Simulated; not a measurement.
# TaRu: candidate structures, part 2 of 3

Which of 3 starting structures gives the lowest energy for TaRu? Each is relaxed alike.

DFT PBE, scalar-relativistic, plane waves, PAW. Earlier steps stand in the parts before.

### 4 Changing settings: scf.algorithm direct_min

The input, input.yaml:

```yaml
crystal:
  lattice:
    - [3.059334343, 0.0, 0.0]
    - [0.0, 3.059334343, 0.0]
    - [0.0, 0.0, 3.4162350839]
  atoms:
    - { symbol: Ta, position: [0.5, 0.5, 0.5] }
    - { symbol: Ru, position: [0.0, 0.0, 0.0] }
basis:
  ecutwfc: 420
kpoints:
  mp_grid: { grid: [18, 18, 16] }
hamiltonian:
  xc: pbe
scf:
  occupations: { method: gaussian, width: 0.1 }
  algorithm: direct_min
output:
  forces: true
  eigenvalues: true
  stress: true
```

Launch:

```console
$ dft run input.yaml --threads 1 --pin off --max-ram 2560MiB --backend cpu --events-out ev --progress --plain --runs-dir out
```

Output, shortened:

```text
Warning: RAYON_NUM_THREADS=1 ignored (pool sized by the plan → 1); use --threads N
[...]
Pseudopotentials: kind: paw
Pseudopotential: Ta, paw, valence charge 13, recommended cutoff 420 eV (normal), Ta.paw
Pseudopotential: Ru, paw, valence charge 16, recommended cutoff 420 eV (normal), Ru.paw
Functional definition: PBE
[...]
Crystal: 2 atoms, lattice volume = 31.974 Å³
[...]
--- Stress (GPa, compression-positive) ---
       -0.000367       0.000000       0.000000
        0.000000      -0.000367       0.000000
        0.000000       0.000000       0.004363
  P = ⅓ Tr σ = 0.0012 GPa (0.012 kbar)
--- Band table (eV; the first three rows and the last of 495) ---
  k-point 0: bands = ["-51.7723", "-47.2672", "-21.7730", "-21.7264", "-21.7264", "-13.6919", "-13.5561", "-13.5561", "12.5558", "15.3946", "15.6246", "18.8207", "18.8207", "19.6973", "21.5520", "22.9314", "25.4163", "25.5222", "25.5222"]
[...]
```

Wall time 87 s (1 thread of Intel Xeon at 2.50GHz (Skylake/Cascade Lake), shared host); peak memory 0.96 GiB.

| run | ending | energy change | pressure (GPa) | gap (eV) | force (eV/Å) | cycles | time |
| --- | --- | --- | --- | --- | --- | --- | --- |
| step 3 | converged | 0 | 0.0 | 0.00 | 0.00 | - | 3.4 min |
| variant | converged | 0.0 meV/atom | 0.0 | 0.00 | 0.00 | 5 | 87 s |

Same state: the changed solver leaves the energy within 0.5 meV/atom.

### 5 Candidate B: structure reported for this formula (Pm-3m, No. 221)

Symmetry: Pm-3m, No. 221, cubic system. Conventional cell: a = 3.187 Å, b = 3.187 Å, c = 3.187 Å, α = 90.00°, β = 90.00°, γ = 90.00°. Ta (site symmetry m-3m) is surrounded by 8 Ru at 2.76 Å. Around Ru (site symmetry m-3m) lie 8 Ta at 2.76 Å.

```xyz
2
Lattice="3.1870 0.0000 0.0000 0.0000 3.1870 0.0000 0.0000 0.0000 3.1870" Properties=species:S:1:pos:R:3 pbc="T T T"
Ta    1.5935    1.5935    1.5935
Ru    0.0000    0.0000    0.0000
```

### 6 A first look at the start (candidate B)

The input, input.yaml:

```yaml
crystal:
  lattice:
    - [3.187, 0.0, 0.0]
    - [0.0, 3.187, 0.0]
    - [0.0, 0.0, 3.187]
  atoms:
    - { symbol: Ta, position: [0.5, 0.5, 0.5] }
    - { symbol: Ru, position: [0.0, 0.0, 0.0] }
basis:
  ecutwfc: 420
kpoints:
  mp_grid: { grid: [6, 6, 6] }
hamiltonian:
  xc: pbe
scf:
  occupations: { method: gaussian, width: 0.1 }
  lower_state_search: "off"
output:
  forces: true
  stress: true
  eigenvalues: true
```

Launch:

```console
$ dft run input.yaml --threads 1 --pin off --max-ram 2560MiB --backend cpu --events-out ev --progress --plain --runs-dir out
```

Output, shortened:

```text
[...]
SCF converged after 6 iterations
Free energy (F): -15811.495654 eV
[...]
E sigma→0 (E₀):  -15811.486535 eV
Entropy (-TS):   -0.018237 eV (-9.119 meV/atom)
Fermi energy:    21.053036 eV
[...]
--- Forces (eV/Å), atoms counted from 1 ---
  atom   1  Ta     0.00000000     0.00000000     0.00000000
  atom   2  Ru    -0.00000000     0.00000000    -0.00000000
[...]
--- Stress (GPa, compression-positive) ---
       -3.085970       0.000000       0.000000
        0.000000      -3.085970       0.000000
        0.000000       0.000000      -3.085970
  P = ⅓ Tr σ = -3.0860 GPa (-30.860 kbar)
--- Band table (eV; the first three rows and the last of 20) ---
  k-point 0: bands = ["-52.0666", "-47.5613", "-22.0451", "-22.0451", "-22.0451", "-13.9087", "-13.9087", "-13.9087", "12.3216", "15.2902", "15.2902", "18.7525", "18.7525", "18.7525", "22.0821", "22.0821", "25.0846", "25.0846", "25.0846"]
[...]
```

Run time: 2.1 s. Hardware: 1 thread of Intel Xeon at 2.50GHz (Skylake/Cascade Lake), shared host; peak memory 0.31 GiB.

The probe gives pressure -3.1 GPa, largest force 0.00 eV/Å, gap on this mesh none (metal). By this gap the next run takes a mesh of 18×18×18.

### 7 Relaxing cell and atoms (candidate B)

input.yaml: that of step 6 with these lines changed.

```diff
@@ -11,3 +11,3 @@
 kpoints:
-  mp_grid: { grid: [6, 6, 6] }
+  mp_grid: { grid: [18, 18, 18] }
 hamiltonian:
@@ -16,3 +16,2 @@
   occupations: { method: gaussian, width: 0.1 }
-  lower_state_search: "off"
 output:
@@ -21 +20,10 @@
   eigenvalues: true
+  write_density: true
+  write_potential: true
+  elf: true
+  volumetric_format: npy
+relax:
+  adjacent_minimum: "off"
+  f_tol: 0.01
+  max_steps: 80
+  cell: { stress_tol: 0.05 }
```

Launch:

```console
$ dft run input.yaml --threads 1 --pin off --max-ram 2560MiB --backend cpu --events-out ev --progress --plain --runs-dir out
```

Output:

```text
Warning: RAYON_NUM_THREADS=1 ignored (pool sized by the plan → 1); use --threads N
[... 9 set-up lines as earlier in the session ...]
Crystal: 2 atoms, lattice volume = 32.370 Å³
Basis set: ecut = 420 eV, 619 PW (Γ), exchange–correlation on 48×48×48 points (8 copies of the dense FFT grid, shifted against one another)
Bands: 19, of which v1, the nominal top of the filled ones, is band 15 counted from 1 (14 counted from 0)
Symmetry: 48 space group operations
Space group: Pm-3m (ITA 221), of the structure as read, at distance tolerance 3.2e-5 Å
k-points: 220 of 5832
[... 8 set-up lines as earlier in the session ...]
SCF iter   1: F=—  HF=-15811.487736 eV  |F-HF|=—  |Δ(HF+E_count)|=         —  Δρ=2.73e-3  dr2=1.11e-3  ethr=1.77e-3  ⟨swp⟩=5.1  Hψ=17351  notcnv=0
preconditioner: auto → none  [metal: Δε(μ)=0.003 eV  Ē_g=5.412 eV  σ=0.100 eV  W_gap=0.02  n_scr=6 (ndim 8)  ℏωp=23.5 eV  f_vac=0.000  D(μ)=3.61/eV (n_scr^D=56)  sad-step TF]
SCF iter   2: F=—  HF=-15811.488965 eV  |F-HF|=—  |Δ(HF+E_count)|=   1.23e-3  Δρ=1.74e-3  dr2=6.86e-4  ethr=3.81e-6  ⟨swp⟩=2.0  Hψ=8690  notcnv=0
SCF iter   3: F=—  HF=-15811.488999 eV  |F-HF|=—  |Δ(HF+E_count)|=   3.37e-5  Δρ=3.10e-4  dr2=2.53e-5  ethr=2.37e-6  ⟨swp⟩=1.1  Hψ=4190  notcnv=0
SCF iter   4: F=—  HF=-15811.488986 eV  |F-HF|=—  |Δ(HF+E_count)|=   1.27e-5  Δρ=1.47e-4  dr2=6.90e-6  ethr=8.71e-8  ⟨swp⟩=2.0  Hψ=7385  notcnv=0
SCF iter   5: F=—  HF=-15811.488986 eV  |F-HF|=—  |Δ(HF+E_count)|=   1.01e-7  Δρ=2.88e-5  dr2=1.26e-7  ethr=2.38e-8  ⟨swp⟩=1.3  Hψ=4439  notcnv=0
SCF iter   6: F=-15811.488986 eV  HF=-15811.488986 eV  |F-HF|=7.31e-9  |Δ(HF+E_count)|=   4.29e-8  Δρ=6.26e-6  dr2=1.03e-8  ethr=3.45e-10  ⟨swp⟩=8.2  Hψ=23840  notcnv=0
SCF 1 converged in 6 iterations: F = -15811.488986 eV  dr2 = 1.03e-8
relax step   1: F+E_penalty+E_count = -15811.48898610 eV  Δ(F+E_penalty+E_count) = +0.000e0 eV  max|allowed force component| = 1.302e-29 eV/Å  Δτ_max = 0.0000 Å  P = -3.120 GPa  Ω = 32.370 Å³  (6 SCF iters, dr2 threshold 1.00e-7 eV, accepted)
Crystal: 2 atoms, lattice volume = 31.012 Å³
[... 2 set-up lines as earlier in the session ...]
iter 1 solved again at ethr=4.65e-4 eV; its pass at ethr=3.10e-3 eV (dr2=1.35e-1 eV) is discarded
SCF iter   1: F=—  HF=-15811.482827 eV  |F-HF|=—  |Δ(HF+E_count)|=         —  Δρ=1.47e-2  dr2=1.22e-1  ethr=4.65e-4  ⟨swp⟩=1.0  Hψ=22050  notcnv=0
preconditioner: auto → none  [metal: Δε(μ)=0.001 eV  Ē_g=5.652 eV  σ=0.100 eV  W_gap=0.01  n_scr=6 (ndim 8)  ℏωp=24.0 eV  f_vac=0.000  D(μ)=3.15/eV (n_scr^D=32)]
SCF iter   2: F=—  HF=-15811.472764 eV  |F-HF|=—  |Δ(HF+E_count)|=   1.01e-2  Δρ=5.51e-3  dr2=1.91e-2  ethr=4.20e-4  ⟨swp⟩=1.0  Hψ=4180  notcnv=0
SCF iter   3: F=—  HF=-15811.470620 eV  |F-HF|=—  |Δ(HF+E_count)|=   2.14e-3  Δρ=1.27e-3  dr2=7.10e-4  ethr=6.57e-5  ⟨swp⟩=1.0  Hψ=4185  notcnv=0
SCF iter   4: F=—  HF=-15811.470559 eV  |F-HF|=—  |Δ(HF+E_count)|=   6.09e-5  Δρ=2.97e-4  dr2=8.92e-6  ethr=2.45e-6  ⟨swp⟩=1.5  Hψ=4628  notcnv=0
SCF iter   5: F=—  HF=-15811.470560 eV  |F-HF|=—  |Δ(HF+E_count)|=   1.48e-6  Δρ=2.95e-5  dr2=2.83e-7  ethr=3.08e-8  ⟨swp⟩=2.0  Hψ=7266  notcnv=0
SCF iter   6: F=-15811.470560 eV  HF=-15811.470560 eV  |F-HF|=7.77e-10  |Δ(HF+E_count)|=   6.13e-8  Δρ=5.71e-6  dr2=1.88e-9  ethr=6.90e-10  ⟨swp⟩=9.2  Hψ=27597  notcnv=0
SCF 2 converged in 6 iterations: F = -15811.470560 eV  dr2 = 1.88e-9
relax step   2: F+E_penalty+E_count = -15811.47056005 eV  Δ(F+E_penalty+E_count) = +1.843e-2 eV  max|allowed force component| = 1.118e-30 eV/Å  Δτ_max = 0.0000 Å  P = +8.024 GPa  Ω = 31.012 Å³  energy of the carried Pulay correction = +5.779e-4 eV  (6 SCF iters, dr2 threshold 2.00e-7 eV, rejected (line search))
Crystal: 2 atoms, lattice volume = 31.978 Å³
iter 1 solved again at ethr=2.20e-4 eV; its pass at ethr=3.10e-3 eV (dr2=6.39e-2 eV) is discarded
SCF iter   1: F=—  HF=-15811.500016 eV  |F-HF|=—  |Δ(HF+E_count)|=         —  Δρ=1.07e-2  dr2=6.83e-2  ethr=2.20e-4  ⟨swp⟩=1.0  Hψ=21983  notcnv=0
preconditioner: auto → none  [metal: Δε(μ)=0.001 eV  Ē_g=5.515 eV  σ=0.100 eV  W_gap=0.01  n_scr=6 (ndim 8)  ℏωp=23.7 eV  f_vac=0.000  D(μ)=3.50/eV (n_scr^D=56)]
SCF iter   2: F=—  HF=-15811.494319 eV  |F-HF|=—  |Δ(HF+E_count)|=   5.70e-3  Δρ=3.86e-3  dr2=9.78e-3  ethr=2.20e-4  ⟨swp⟩=1.0  Hψ=4180  notcnv=0
SCF iter   3: F=—  HF=-15811.493227 eV  |F-HF|=—  |Δ(HF+E_count)|=   1.09e-3  Δρ=8.75e-4  dr2=3.32e-4  ethr=3.37e-5  ⟨swp⟩=1.0  Hψ=4180  notcnv=0
SCF iter   4: F=—  HF=-15811.493203 eV  |F-HF|=—  |Δ(HF+E_count)|=   2.45e-5  Δρ=2.15e-4  dr2=4.17e-6  ethr=1.14e-6  ⟨swp⟩=1.9  Hψ=5398  notcnv=0
SCF iter   5: F=—  HF=-15811.493202 eV  |F-HF|=—  |Δ(HF+E_count)|=   1.14e-6  Δρ=1.42e-5  dr2=3.03e-8  ethr=1.44e-8  ⟨swp⟩=2.1  Hψ=6770  notcnv=0
SCF iter   6: F=—  HF=-15811.493201 eV  |F-HF|=—  |Δ(HF+E_count)|=   3.30e-7  Δρ=2.76e-6  dr2=5.63e-10  ethr=1.05e-10  ⟨swp⟩=2.7  Hψ=7670  notcnv=0
SCF iter   7: F=—  HF=-15811.493201 eV  |F-HF|=—  |Δ(HF+E_count)|=  3.84e-10  Δρ=2.48e-7  dr2=2.13e-11  ethr=1.00e-12  ⟨swp⟩=6.1  Hψ=19502  notcnv=0
SCF iter   8: F=-15811.493201 eV  HF=-15811.493201 eV  |F-HF|=1.82e-12  |Δ(HF+E_count)|=  1.82e-12  Δρ=4.23e-8  dr2=1.20e-13  ethr=1.00e-12  ⟨swp⟩=5.0  Hψ=15668  notcnv=0
the search or the solves at the SCF's close seem to have found levels that the self-consistency loop had missed (the run counts 1). By its estimate they hold under 1e-12 electrons; where the run keeps them, the occupations were computed again with them
SCF 3 converged in 8 iterations: F = -15811.493201 eV  dr2 = 1.20e-13
relax step   3: F+E_penalty+E_count = -15811.49320146 eV  Δ(F+E_penalty+E_count) = -4.215e-3 eV  max|allowed force component| = 4.602e-31 eV/Å  Δτ_max = 0.0000 Å  P = -0.158 GPa  Ω = 31.978 Å³  energy of the carried Pulay correction = +1.643e-4 eV  (8 SCF iters, accepted)
Crystal: 2 atoms, lattice volume = 31.957 Å³
iter 1 solved again at ethr=1.06e-7 eV; its pass at ethr=3.10e-3 eV (dr2=3.06e-5 eV) is discarded
SCF iter   1: F=—  HF=-15811.493225 eV  |F-HF|=—  |Δ(HF+E_count)|=         —  Δρ=2.28e-4  dr2=3.08e-5  ethr=1.06e-7  ⟨swp⟩=1.9  Hψ=17916  notcnv=0
preconditioner: auto → none  [metal: Δε(μ)=0.003 eV  Ē_g=5.487 eV  σ=0.100 eV  W_gap=0.02  n_scr=6 (ndim 8)  ℏωp=23.7 eV  f_vac=0.000  D(μ)=3.51/eV (n_scr^D=56)]
SCF iter   2: F=—  HF=-15811.493221 eV  |F-HF|=—  |Δ(HF+E_count)|=   4.39e-6  Δρ=8.35e-5  dr2=4.58e-6  ethr=1.06e-7  ⟨swp⟩=1.0  Hψ=4180  notcnv=0
SCF iter   3: F=—  HF=-15811.493220 eV  |F-HF|=—  |Δ(HF+E_count)|=   4.96e-7  Δρ=1.91e-5  dr2=1.64e-7  ethr=1.58e-8  ⟨swp⟩=1.0  Hψ=4180  notcnv=0
iter 4 did not close the SCF: its close was put off for the readings that it lacked (scf_convergence_deferred on its scf_iter line)
SCF iter   4: F=-15811.493220 eV  HF=-15811.493220 eV  |F-HF|=3.22e-10  |Δ(HF+E_count)|=   1.19e-8  Δρ=4.31e-6  dr2=1.89e-9  ethr=5.67e-10  ⟨swp⟩=1.5  Hψ=4498  notcnv=0
iter 5 did not close the SCF: its close was put off for the readings that it lacked (scf_convergence_deferred on its scf_iter line)
SCF iter   5: F=-15811.493220 eV  HF=-15811.493220 eV  |F-HF|=6.73e-11  |Δ(HF+E_count)|=  3.86e-10  Δρ=4.50e-7  dr2=7.80e-11  ethr=6.50e-12  ⟨swp⟩=2.1  Hψ=7346  notcnv=0
SCF iter   6: F=-15811.493220 eV  HF=-15811.493220 eV  |F-HF|=3.64e-12  |Δ(HF+E_count)|=  2.36e-11  Δρ=7.80e-8  dr2=5.89e-13  ethr=1.00e-12  ⟨swp⟩=4.9  Hψ=19682  notcnv=0
SCF 4 converged in 6 iterations: F = -15811.493220 eV  dr2 = 5.89e-13
relax step   4: F+E_penalty+E_count = -15811.49322022 eV  Δ(F+E_penalty+E_count) = -1.876e-5 eV  max|allowed force component| = 4.602e-31 eV/Å  Δτ_max = 0.0000 Å  P = +0.003 GPa  Ω = 31.957 Å³  energy of the carried Pulay correction = +1.730e-4 eV  (6 SCF iters, accepted)
[... 1 set-up line as earlier in the session ...]
iter 1 solved again at ethr=3.16e-8 eV; its pass at ethr=3.10e-3 eV (dr2=9.15e-6 eV) is discarded
SCF iter   1: F=—  HF=-15811.493048 eV  |F-HF|=—  |Δ(HF+E_count)|=         —  Δρ=3.20e-5  dr2=5.21e-8  ethr=3.16e-8  ⟨swp⟩=3.1  Hψ=30207  notcnv=0
preconditioner: auto → none  [metal: Δε(μ)=0.005 eV  Ē_g=5.487 eV  σ=0.100 eV  W_gap=0.03  n_scr=6 (ndim 8)  ℏωp=23.7 eV  f_vac=0.000  D(μ)=3.51/eV (n_scr^D=56)]
SCF iter   2: F=—  HF=-15811.493046 eV  |F-HF|=—  |Δ(HF+E_count)|=   1.96e-6  Δρ=1.52e-5  dr2=9.74e-9  ethr=1.80e-10  ⟨swp⟩=2.0  Hψ=7381  notcnv=0
SCF iter   3: F=—  HF=-15811.493046 eV  |F-HF|=—  |Δ(HF+E_count)|=   6.84e-9  Δρ=2.50e-6  dr2=7.08e-10  ethr=3.36e-11  ⟨swp⟩=2.6  Hψ=6887  notcnv=0
SCF iter   4: F=—  HF=-15811.493046 eV  |F-HF|=—  |Δ(HF+E_count)|=  2.44e-10  Δρ=5.17e-7  dr2=4.65e-11  ethr=2.44e-12  ⟨swp⟩=2.4  Hψ=7336  notcnv=0
iter 5 did not close the SCF: its close was put off for the readings that it lacked (scf_convergence_deferred on its scf_iter line)
SCF iter   5: F=-15811.493046 eV  HF=-15811.493046 eV  |F-HF|=3.64e-12  |Δ(HF+E_count)|=  1.46e-11  Δρ=7.30e-8  dr2=1.35e-12  ethr=1.00e-12  ⟨swp⟩=1.0  Hψ=4180  notcnv=0
SCF iter   6: F=-15811.493046 eV  HF=-15811.493046 eV  |F-HF|=0.00e0  |Δ(HF+E_count)|=    0.00e0  Δρ=1.31e-8  dr2=1.19e-14  ethr=1.00e-12  ⟨swp⟩=4.0  Hψ=16592  notcnv=0
SCF 5 converged in 6 iterations: F = -15811.493046 eV  dr2 = 1.19e-14
relax step   5: F+E_penalty+E_count = -15811.49304563 eV  Δ(F+E_penalty+E_count) = +1.746e-4 eV  max|allowed force component| = 1.841e-30 eV/Å  Δτ_max = 0.0000 Å  P = +0.004 GPa  Ω = 31.957 Å³  stress off target by 4.31e-3 GPa  SCF on the basis re-selected at this cell (its energy is not comparable with the rows above)  (6 SCF iters)
basis re-selected at this cell: Δ(F+E_penalty+E_count) = +1.746e-4 eV, ΔP = +0.001 GPa vs the last step (what re-selecting the basis moved, of the pressure what is left beyond the Pulay correction that the steps carried, after the strain that the cell walked since its last selection, with what the two solves' SCF thresholds leave and, on support functions, any second-order correction that the steps lacked; it is no measure of the basis error at this ecutwfc). This SCF's stress stands 4.31e-3 GPa from its target on what of the cell is left free (relax.cell.stress_tol is 5.00e-2 GPa) and its largest allowed force component is 1.84e-30 eV/Å (relax.f_tol is 1.00e-2 eV/Å): within both
SCF converged after 6 iterations
Free energy (F): -15811.493046 eV
Harris-Foulkes:  -15811.493046 eV  (|F-HF|=0.00e0)
Internal energy: -15811.475476 eV  (E = F + TS)
E sigma→0 (E₀):  -15811.484261 eV
Entropy (-TS):   -0.017570 eV (-8.785 meV/atom)
Fermi energy:    21.432955 eV
--- Per-component energies (eV) ---
  E_band       = -178.562195
  E_kinetic    = 880.025172
  E_local      = -1941.567614  (includes V_loc(G=0)·N_el)
  E_nonlocal   = 357.482788
  E_hartree    = 651.832312
  E_xc         = -409.122322
  E_vxc        = -443.385903  (∫ρ·V_xc dr)
  E_paw        = -11857.393399  (= ΣΔE_a)
  E_vpaw       = -334.781241  (= ΣTr[D̂ρ^β])
  E_aug_tail   = -0.000020  (compensation charges beyond the density's cutoff)
  E_ewald      = -3492.732392
  E_smearing   = -0.017570  (= −TS)
  E_closure    = 0.000000  (closes the sum)
  Σ components = -15811.493046   (vs F -15811.493046, Δ=0.00e0)
--- Forces (eV/Å), atoms counted from 1 ---
  atom   1  Ta     0.00000000     0.00000000     0.00000000
  atom   2  Ru     0.00000000     0.00000000    -0.00000000
  max |Σ_I F_I| component: 4.73e-30 eV/Å
--- Stress (GPa, compression-positive) ---
        0.004308       0.000000      -0.000000
        0.000000       0.004308      -0.000000
       -0.000000      -0.000000       0.004308
  P = ⅓ Tr σ = 0.0043 GPa (0.043 kbar)
--- Band table (eV; the first three rows and the last of 220) ---
  k-point 0: bands = ["-51.7611", "-47.2150", "-21.7424", "-21.7424", "-21.7424", "-13.5659", "-13.5659", "-13.5659", "12.5698", "15.5066", "15.5066", "19.0356", "19.0356", "19.0356", "22.4163", "22.4163", "25.4744", "25.4744", "25.4744"]
  k-point 1: bands = ["-51.7608", "-47.2147", "-21.7453", "-21.7418", "-21.7418", "-13.5763", "-13.5659", "-13.5659", "12.6389", "15.5410", "15.5595", "19.0291", "19.0291", "19.0582", "22.3356", "22.4448", "25.2236", "25.2236", "25.4262"]
  k-point 2: bands = ["-51.7600", "-47.2139", "-21.7535", "-21.7402", "-21.7402", "-13.6059", "-13.5660", "-13.5660", "12.8430", "15.6437", "15.7126", "19.0120", "19.0120", "19.1250", "22.1022", "22.5256", "24.6402", "24.6402", "25.2867"]
  k-point 219: bands = ["-51.7378", "-47.1795", "-21.8202", "-21.8202", "-21.8202", "-13.8390", "-13.8390", "-13.8390", "17.6465", "17.6465", "17.6465", "18.4543", "18.4543", "18.4543", "21.1368", "21.1368", "25.6908", "25.6908", "28.4542"]
--- Relaxed structure (4 steps of the walk, 3 accepted, 1 SCFs on fresh bases) ---
  F+E_penalty+E_count = -15811.49304563 eV   max|allowed force component| = 1.841e-30 eV/Å   (the final SCF, on the basis selected at the relaxed cell)
  cell:  # Å, volume = 31.9574 Å³
    - [3.1733940004483245, 0.0, 9.62964972193618e-35]
    - [0.0, 3.173394000448324, -4.81482486096809e-35]
    - [1.6049416203226962e-34, -4.81482486096809e-35, 3.173394000448324]
  atoms:
    - { symbol: Ta, position: [0.5, 0.5000000000000001, 0.5000000000000001] }
    - { symbol: Ru, position: [7.15644562057946e-49, 1.645982492733276e-48, 1.7175469489390706e-48] }
```

Run time: 80 s. Hardware: 1 thread of Intel Xeon at 2.50GHz (Skylake/Cascade Lake), shared host; peak memory 0.45 GiB.

The steps of the relaxation:

```csv
step,energy from step 1 (eV/cell),largest force component (eV/Å),pressure (GPa),volume (Å³)
1,0.0000,0.0000,-3.12,32.37
2,0.0184,0.0000,8.02,31.01
3,-0.0042,0.0000,-0.16,31.98
4,-0.0042,0.0000,0.00,31.96
5,-0.0041,0.0000,0.00,31.96
```

Step 1 is the start. Step 5 repeats the geometry before it on a plane-wave basis chosen anew for that cell, so its energy need not be comparable with the rows above. Step 2 was tried and not accepted.

|  | before | after | change |
| --- | --- | --- | --- |
| a (Å) | 3.187 | 3.173 | -0.4 % |
| b (Å) | 3.187 | 3.173 | -0.4 % |
| c (Å) | 3.187 | 3.173 | -0.4 % |
| volume (Å³/atom) | 16.19 | 15.98 | -1.3 % |
| shortest distance (Å) | 2.760 | 2.748 | -0.4 % |
| space group (0.01 Å) | Pm-3m | Pm-3m | same |

Forces and stress were held to the start's 48 operations: a distortion of lower symmetry was not tested.

Density in a lattice plane of the grid's cell (edges 3.17 and 3.17 Å, at 0.000 of the third edge), which holds Ru.

Values in e/Å³, 12 rows by 12 columns:
```
 9.16  8.04  4.71  1.46  0.49  0.29  0.25  0.29  0.49  1.46  4.71  8.04
 5.66  4.71  2.58  0.87  0.41  0.28  0.24  0.28  0.41  0.87  2.58  4.71
 1.80  1.46  0.87  0.48  0.32  0.26  0.24  0.26  0.32  0.48  0.87  1.46
 0.54  0.49  0.41  0.32  0.27  0.25  0.24  0.25  0.27  0.32  0.41  0.49
 0.29  0.29  0.28  0.26  0.25  0.24  0.23  0.24  0.25  0.26  0.28  0.29
 0.25  0.25  0.24  0.24  0.24  0.23  0.23  0.23  0.24  0.24  0.24  0.25
 0.29  0.29  0.28  0.26  0.25  0.24  0.23  0.24  0.25  0.26  0.28  0.29
 0.54  0.49  0.41  0.32  0.27  0.25  0.24  0.25  0.27  0.32  0.41  0.49
 1.80  1.46  0.87  0.48  0.32  0.26  0.24  0.26  0.32  0.48  0.87  1.46
 5.66  4.71  2.58  0.87  0.41  0.28  0.24  0.28  0.41  0.87  2.58  4.71
 9.16  8.04  4.71  1.46  0.49  0.29  0.25  0.29  0.49  1.46  4.71  8.04
10.12  9.16  5.66  1.80  0.54  0.29  0.25  0.29  0.54  1.80  5.66  9.16
```
Columns run along the first of these edges and rows up along the second, over one cell in 12 and 12 even steps from the bottom left corner. Atoms in the plane (fractional): Ru at (0.00, 0.00).

ELF in the same plane.

Ten even steps from '0' (0.14) to '9' (0.67):
```
357997421123432112479975
678997421123432112479987
899986321234543212368999
887764222345554322246778
544432223455555432223444
111122234455555443222111
011123344555555544332111
112234455544444555443221
333445555444444455554433
444455555444344455555444
333445555444444455554433
112234455544444555443221
011123344555555544332111
111122234455555443222111
544432223455555432223444
887764222345554322246778
899986321234543212368999
678997421123432112479987
357997421123432112479975
025887520023432002578852
```
Columns run along the first of these edges and rows up along the second, over one cell in 24 and 20 even steps from the bottom left corner. Atoms in the plane (fractional): Ru at (0.00, 0.00).

Both are smooth fields of the valence electrons: close to the nuclei they are not physical.

### 8 Variant: ecutrho_ratio 9, chi_scale 0.3, scf.algorithm direct_min

input.yaml: that of step 7 with these lines changed.

```diff
@@ -10,2 +10,3 @@
   ecutwfc: 420
+  ecutrho_ratio: 9
 kpoints:
@@ -16,10 +17,8 @@
   occupations: { method: gaussian, width: 0.1 }
+  initial_density: { chi_scale: 0.3 }
+  algorithm: direct_min
 output:
   forces: true
+  eigenvalues: true
   stress: true
-  eigenvalues: true
-  write_density: true
-  write_potential: true
-  elf: true
-  volumetric_format: npy
 relax:
```

Launch:

```console
$ dft run input.yaml --threads 1 --pin off --max-ram 2560MiB --backend cpu --events-out ev --progress --plain --runs-dir out
```

Output, shortened:

```text
Warning: RAYON_NUM_THREADS=1 ignored (pool sized by the plan → 1); use --threads N
[...]
[... 4 set-up lines as earlier in the session ...]
[...]
Crystal: 2 atoms, lattice volume = 32.370 Å³
[...]
  F+E_penalty+E_count = -15811.49303818 eV   max|allowed force component| = 5.259e-31 eV/Å   (the final SCF, on the basis selected at the relaxed cell)
  cell:  # Å, volume = 31.9575 Å³
    - [3.173394374671762, -6.419766481290786e-35, 6.419766481290786e-35]
    - [6.419766481290786e-35, 3.173394374671762, 0.0]
    - [-6.419766481290786e-35, 1.6049416203226965e-35, 3.173394374671762]
  atoms:
    - { symbol: Ta, position: [0.5, 0.5, 0.5] }
    - { symbol: Ru, position: [0.0, -1.073466843086919e-48, -7.15644562057946e-49] }
```

It took 3.2 min on 1 thread of Intel Xeon at 2.50GHz (Skylake/Cascade Lake), shared host; peak memory 0.67 GiB.

| run | ending | energy change | pressure (GPa) | gap (eV) | force (eV/Å) | cycles | time |
| --- | --- | --- | --- | --- | --- | --- | --- |
| step 7 | converged | 0 | 0.0 | 0.00 | 0.00 | - | 80 s |
| variant | converged | 0.0 meV/atom | 0.0 | 0.00 | 0.00 | - | 3.2 min |

Changing the numerical grids, start and solver leaves the energy as it was (0.0 meV/atom).

[end of part 2 of 3]
